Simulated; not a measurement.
# C10H9N: one molecule under many settings, part 2 of 2

Gaussian basis; the settings change from run to run. Earlier steps stand in the parts before.

## (7) HSE06/6-31++G**

This run has charge +1, multiplicity 2, D3(BJ) dispersion.

in.yaml reads:

```yaml
crystal:
  periodic: [false, false, false]
  atoms:
    - {symbol: C, position_ang: [1.694377, -2.400651, -1.598227]}
    - {symbol: C, position_ang: [0.766390, -1.439753, -0.925376]}
    - {symbol: C, position_ang: [-0.625913, -1.710991, -0.897055]}
    - {symbol: C, position_ang: [-1.467866, -0.834162, -0.283958]}
    - {symbol: C, position_ang: [-0.940539, 0.329567, 0.312841]}
    - {symbol: C, position_ang: [-1.733715, 1.292235, 0.968594]}
    - {symbol: C, position_ang: [-1.157045, 2.400117, 1.527060]}
    - {symbol: C, position_ang: [0.236045, 2.587275, 1.450289]}
    - {symbol: C, position_ang: [1.029557, 1.667961, 0.819458]}
    - {symbol: C, position_ang: [0.463191, 0.516581, 0.234954]}
    - {symbol: N, position_ang: [1.285733, -0.368873, -0.380673]}
    - {symbol: H, position_ang: [1.631348, -3.390736, -1.137645]}
    - {symbol: H, position_ang: [2.718149, -2.038763, -1.523772]}
    - {symbol: H, position_ang: [1.433869, -2.519508, -2.653887]}
    - {symbol: H, position_ang: [-1.002826, -2.613737, -1.364218]}
    - {symbol: H, position_ang: [-2.537245, -1.016376, -0.247225]}
    - {symbol: H, position_ang: [-2.806856, 1.140062, 1.022753]}
    - {symbol: H, position_ang: [-1.770807, 3.137983, 2.030532]}
    - {symbol: H, position_ang: [0.680685, 3.469520, 1.896632]}
    - {symbol: H, position_ang: [2.103478, 1.792230, 0.748915]}
basis:
  gaussian: {orbitals: "6-31++G**"}
total_charge: 1
magnetization: {spin_polarized: true, initial_magnetization: 1}
hamiltonian: {xc: {name: HSE06}, dispersion: d3bj}
```

Launch:

```bash
> dft run in.yaml --threads 4 --pin off --events-out ev --progress --plain --max-ram 46080MiB --backend cpu
```

Log, cut to the lines that bear on the results:

```text
Functional definition: HSE06
  name "HSE06"
  cite "Heyd, Scuseria & Ernzerhof, J. Chem. Phys. 118, 8207 (2003) doi:10.1063/1.1564060"
  cite "Krukau, Vydrov, Izmaylov & Scuseria, J. Chem. Phys. 125, 224106 (2006) doi:10.1063/1.2404663"
  cite "Heyd & Scuseria, J. Chem. Phys. 120, 7274 (2004) doi:10.1063/1.1668634"
  cite "Ernzerhof & Perdew, J. Chem. Phys. 109, 3313 (1998) doi:10.1063/1.476928"
  cite "Perdew, Burke & Ernzerhof, Phys. Rev. Lett. 77, 3865 (1996) doi:10.1103/PhysRevLett.77.3865"
  parent pbe
[...]
  # The whole range is PBE's own exchange, as in plane waves. The composition of these papers is wPBEh.
[...]
2760 factors; their error is unknown
225 factors; integrals over basis functions are off by at most 5.9e-7 eV
[...]
mean field -11984.55211102 eV, -440.4241666588 hartree, gradient 1.2e-5 eV, S^2 0.765619; 6 other end points of the search recorded, 0 dependent functions left out
reference -11984.55222642 eV, -440.4241708997 hartree; 38, 37 occupied and 225, 226 virtual orbitals, 2760 factors
Total energy: -11984.97744285 eV, -440.4397973153 hartree
```

Run time: 38 s. Hardware: 4 threads of AMD EPYC 7R13, shared host; peak memory 1.9 GiB.

⟨S²⟩ 0.766.

## (8) PBE-QIDH/ANO-RCC-VTZP

Set apart from the defaults: high accuracy.

in.yaml, as its differences from that of step 7:

```diff
@@ -24,5 +24,5 @@
 basis:
-  gaussian: {orbitals: "6-31++G**"}
-total_charge: 1
-magnetization: {spin_polarized: true, initial_magnetization: 1}
-hamiltonian: {xc: {name: HSE06}, dispersion: d3bj}
+  gaussian: {orbitals: ANO-RCC-VTZP}
+hamiltonian: {xc: {name: PBE-QIDH}}
+accuracy: high
+output: {forces: true}
```

Launch:

```bash
> dft run in.yaml --threads 4 --pin off --events-out ev --progress --plain --max-ram 46080MiB --backend cuda --devices 0, --max-vram 37GiB
```

Log, cut to the lines that bear on the results:

```text
Functional definition: PBE-QIDH
  name "PBE-QIDH"
  cite "Brémond, Sancho-García, Pérez-Jiménez & Adamo, J. Chem. Phys. 141, 031101 (2014) doi:10.1063/1.4890314"
  cite "Perdew, Burke & Ernzerhof, Phys. Rev. Lett. 77, 3865 (1996) doi:10.1103/PhysRevLett.77.3865"
[...]
8782 factors; integrals over basis functions are off by at most 3.1e-9 eV
[...]
mean field -11981.97091463 eV, -440.3293094410 hartree, gradient 4.6e-8 eV, S^2 0.000000; 0 other end points of the search recorded, 0 dependent functions left out
11 core orbitals not correlated: weight in the atoms' cores, before any rotation towards them, 1.000 or more for the frozen orbitals, at most 0.000 for the correlated occupied ones
reference -11981.97091702 eV, -440.3293095288 hartree; 27, 27 occupied and 418, 418 virtual orbitals, 8782 factors
second order -55.06304062 eV of doubles, -0.00000000 eV of singles
[...]
Atom 10 at     1.285733    -0.368873    -0.380673 Å, force    -0.025151    -0.030704    -0.012977 eV/Å
Atom 11 at     1.631348    -3.390736    -1.137645 Å, force     0.004145     0.182657    -0.067676 eV/Å
Atom 12 at     2.718149    -2.038763    -1.523772 Å, force    -0.178259    -0.051814    -0.006419 eV/Å
Atom 13 at     1.433869    -2.519508    -2.653887 Å, force     0.037284     0.035667     0.187788 eV/Å
Atom 14 at    -1.002826    -2.613737    -1.364218 Å, force     0.065899     0.154312     0.079668 eV/Å
Atom 15 at    -2.537245    -1.016376    -0.247225 Å, force     0.181457     0.028963    -0.007496 eV/Å
Atom 16 at    -2.806856     1.140062     1.022753 Å, force     0.181714     0.026769    -0.008038 eV/Å
Atom 17 at    -1.770807     3.137983     2.030532 Å, force     0.106323    -0.132836    -0.090298 eV/Å
Atom 18 at     0.680685     3.469520     1.896632 Å, force    -0.075150    -0.159337    -0.081106 eV/Å
Atom 19 at     2.103478     1.792230     0.748915 Å, force    -0.181899    -0.015431     0.015140 eV/Å
Dipole moment:    -0.347552    -0.125125    -0.025934 e Å
```

It took 95 s on 1 × H100 (card shared with other runs) with 4 threads of AMD EPYC 7R13, shared host; peak host memory 11 GiB.

Largest force 0.195 eV/Å, dipole 1.78 D.

## (9) B97M-V/def2-TZVPP

Set apart from the defaults: density fitting with def2-universal-jkfit, the search for lower states set to full.

in.yaml, as its differences from that of step 8:

```diff
@@ -24,5 +24,5 @@
 basis:
-  gaussian: {orbitals: ANO-RCC-VTZP}
-hamiltonian: {xc: {name: PBE-QIDH}}
-accuracy: high
+  gaussian: {orbitals: def2-TZVPP, fitting: {mean_field: def2-universal-jkfit}}
+hamiltonian: {xc: {name: B97M-V}}
+scf: {lower_state_search: full}
 output: {forces: true}
```

Same command.

Log, cut to the lines that bear on the results:

```text
Functional definition: B97M-V
  name "B97M-V"
  cite "Mardirossian & Head-Gordon, J. Chem. Phys. 142, 074111 (2015) doi:10.1063/1.4907719"
  cite "Becke, J. Chem. Phys. 107, 8554 (1997) doi:10.1063/1.475007"
  cite "Vydrov & Van Voorhis, J. Chem. Phys. 133, 244103 (2010) doi:10.1063/1.3521275"
  # Of w^i u^j: cxij and so on, Table III.
[...]
  gx(w, u) = cx00 + cx01*u + cx02*u^2 + (cx10 + cx11*u)*w
  gss(w, u) = css00 + css02*u^2 + css10*w + (css32*w^3 + css42*w^4)*u^2
  gos(w, u) = cos00 + cos01*u + cos03*u^3 + cos10*w + cos32*w^3*u^2
[...]
      + integral(e_c_pw_mod_opposite_spin*gos(b97_w_opposite, b97_u_opposite)) + vv10(b, c)
989 factors; integrals over basis functions are off by at most 9.4e-1 eV
[...]
mean field -12011.98700490 eV, -441.4323804130 hartree, gradient 2.2e-5 eV, S^2 0.000000; 0 other end points of the search recorded, 0 dependent functions left out
[...]
Atom 10 at     1.285733    -0.368873    -0.380673 Å, force     0.117595     0.069824     0.025771 eV/Å
Atom 11 at     1.631348    -3.390736    -1.137645 Å, force     0.017018     0.174654    -0.108137 eV/Å
Atom 12 at     2.718149    -2.038763    -1.523772 Å, force    -0.191600    -0.085974    -0.024415 eV/Å
Atom 13 at     1.433869    -2.519508    -2.653887 Å, force     0.056898    -0.001496     0.197928 eV/Å
Atom 14 at    -1.002826    -2.613737    -1.364218 Å, force     0.076224     0.164811     0.084334 eV/Å
Atom 15 at    -2.537245    -1.016376    -0.247225 Å, force     0.196449     0.049082     0.002052 eV/Å
Atom 16 at    -2.806856     1.140062     1.022753 Å, force     0.196301     0.015100    -0.016643 eV/Å
Atom 17 at    -1.770807     3.137983     2.030532 Å, force     0.128480    -0.145411    -0.100449 eV/Å
Atom 18 at     0.680685     3.469520     1.896632 Å, force    -0.095317    -0.176342    -0.088159 eV/Å
Atom 19 at     2.103478     1.792230     0.748915 Å, force    -0.206437    -0.025933     0.012349 eV/Å
Dipole moment:    -0.329365    -0.117084    -0.023730 e Å
```

Run time: 3.5 s. Hardware: 1 × H100 (card shared with other runs) with 4 threads of AMD EPYC 7R13, shared host.

Largest force 0.219 eV/Å, dipole 1.68 D.

## (10) RPBE/def2-TZVP

Set apart from the defaults: multiplicity 3, restricted open-shell orbitals, a point charge of -1.00 e beside it, D3(BJ) with three-body dispersion.

in.yaml, as its differences from that of step 9:

```diff
@@ -24,5 +24,5 @@
 basis:
-  gaussian: {orbitals: def2-TZVPP, fitting: {mean_field: def2-universal-jkfit}}
-hamiltonian: {xc: {name: B97M-V}}
-scf: {lower_state_search: full}
+  gaussian: {orbitals: def2-TZVP, point_charges: [{charge: -1.00, position_ang: [6.354, -0.579, -0.062]}]}
+magnetization: {spin_polarized: false, initial_magnetization: 2}
+hamiltonian: {xc: {name: RPBE}, dispersion: d3bjatm}
 output: {forces: true}
```

Launched as before.

Log, cut to the lines that bear on the results:

```text
Functional definition: RPBE
  name "RPBE"
  cite "Hammer, Hansen & Nørskov, Phys. Rev. B 59, 7413 (1999) doi:10.1103/PhysRevB.59.7413"
  cite "Perdew, Burke & Ernzerhof, Phys. Rev. Lett. 77, 3865 (1996) doi:10.1103/PhysRevLett.77.3865"
[...]
2351 factors; their error is unknown
[...]
mean field -12008.73897595 eV, -441.3130175506 hartree, gradient 3.2e-6 eV, S^2 2.000000; 22 other end points of the search recorded, 0 dependent functions left out
[...]
reference -12008.73903416 eV, -441.3130196898 hartree; 39, 37 occupied and 356, 358 virtual orbitals, 2351 factors
Total energy: -12011.79971997 eV, -441.4254978187 hartree
Atom 0 at     1.694377    -2.400651    -1.598227 Å, force     0.219030    -0.124063     0.108468 eV/Å
Atom 1 at     0.766390    -1.439753    -0.925376 Å, force    -1.951482    -2.955414    -0.955255 eV/Å
[...]
Atom 10 at     1.285733    -0.368873    -0.380673 Å, force     0.569842     2.372331     0.564049 eV/Å
Atom 11 at     1.631348    -3.390736    -1.137645 Å, force     0.030285    -0.230195     0.088714 eV/Å
Atom 12 at     2.718149    -2.038763    -1.523772 Å, force     0.292341     0.048206     0.027823 eV/Å
Atom 13 at     1.433869    -2.519508    -2.653887 Å, force    -0.074199     0.004165    -0.247633 eV/Å
Atom 14 at    -1.002826    -2.613737    -1.364218 Å, force     0.005507    -0.172448    -0.229839 eV/Å
Atom 15 at    -2.537245    -1.016376    -0.247225 Å, force    -0.242217    -0.048144     0.140703 eV/Å
Atom 16 at    -2.806856     1.140062     1.022753 Å, force    -0.259324    -0.017067    -0.124582 eV/Å
Atom 17 at    -1.770807     3.137983     2.030532 Å, force    -0.093529     0.215722     0.144605 eV/Å
Atom 18 at     0.680685     3.469520     1.896632 Å, force     0.048772     0.220183     0.084909 eV/Å
Atom 19 at     2.103478     1.792230     0.748915 Å, force     0.262023    -0.059596     0.024787 eV/Å
Dipole moment:     0.176206    -0.069590    -0.003762 e Å
```

Wall time 25 s (1 × H100 (card shared with other runs) with 4 threads of AMD EPYC 7R13, shared host).

Largest force 3.668 eV/Å, dipole 0.91 D.

## (11) The runs in one table

| level | charge | multiplicity | geometry | functions | energy (eV) | time |
| --- | --- | --- | --- | --- | --- | --- |
| SVWN5/6-31++G** | 0 | 1 | relaxed | 263 | -11899.430 | 21 s |
| PBE0/def2-mTZVP | 0 | 1 | shaken | 236 | -11977.226 | 4.6 s |
| r2SCAN/x2c-TZVPPall | 0 | 1 | shaken | 467 | -12000.032 | 6.5 s |
| r2SCAN50/def2-SVPD | 1 | 2 | relaxed | 292 | -11980.773 | 14 s |
| PBE-QIDH/def2-mTZVP | 0 | 1 | shaken | 236 | -11977.947 | 23 s |
| HSE06/6-31++G** | 1 | 2 | relaxed | 263 | -11984.977 | 38 s |
| PBE-QIDH/ANO-RCC-VTZP | 0 | 1 | relaxed | 456 | -12000.325 | 95 s |
| B97M-V/def2-TZVPP | 0 | 1 | relaxed | 467 | -12011.987 | 3.5 s |
| RPBE/def2-TZVP | 0 | 3 | relaxed, point charge | 395 | -12011.800 | 25 s |

## (12) Outcome

This closing draws on all 2 parts.

```
                                         quantity                        value
                                             runs                            9
                                         quickest     B97M-V/def2-TZVPP, 3.5 s
                                          slowest  PBE-QIDH/ANO-RCC-VTZP, 95 s
spread of total energies, same state and geometry                     112.6 eV
                  dipole, same state and geometry               1.68 to 1.85 D
```

PBE-QIDH/ANO-RCC-VTZP took 27 times as long as B97M-V/def2-TZVPP. The jobs differ in tasks and options as well as level. The totals spread over 113 eV; they can't be compared across methods or bases. At the PBE0-D4/def2-TZVP geometry and in the same state, runs without warnings or point charges leave forces up to 0.62 eV/Å (SVWN5/6-31++G**), against 26.5 eV/Å where the atoms were moved. At that geometry and state the dipole changes by 10 % between the lowest and highest value.
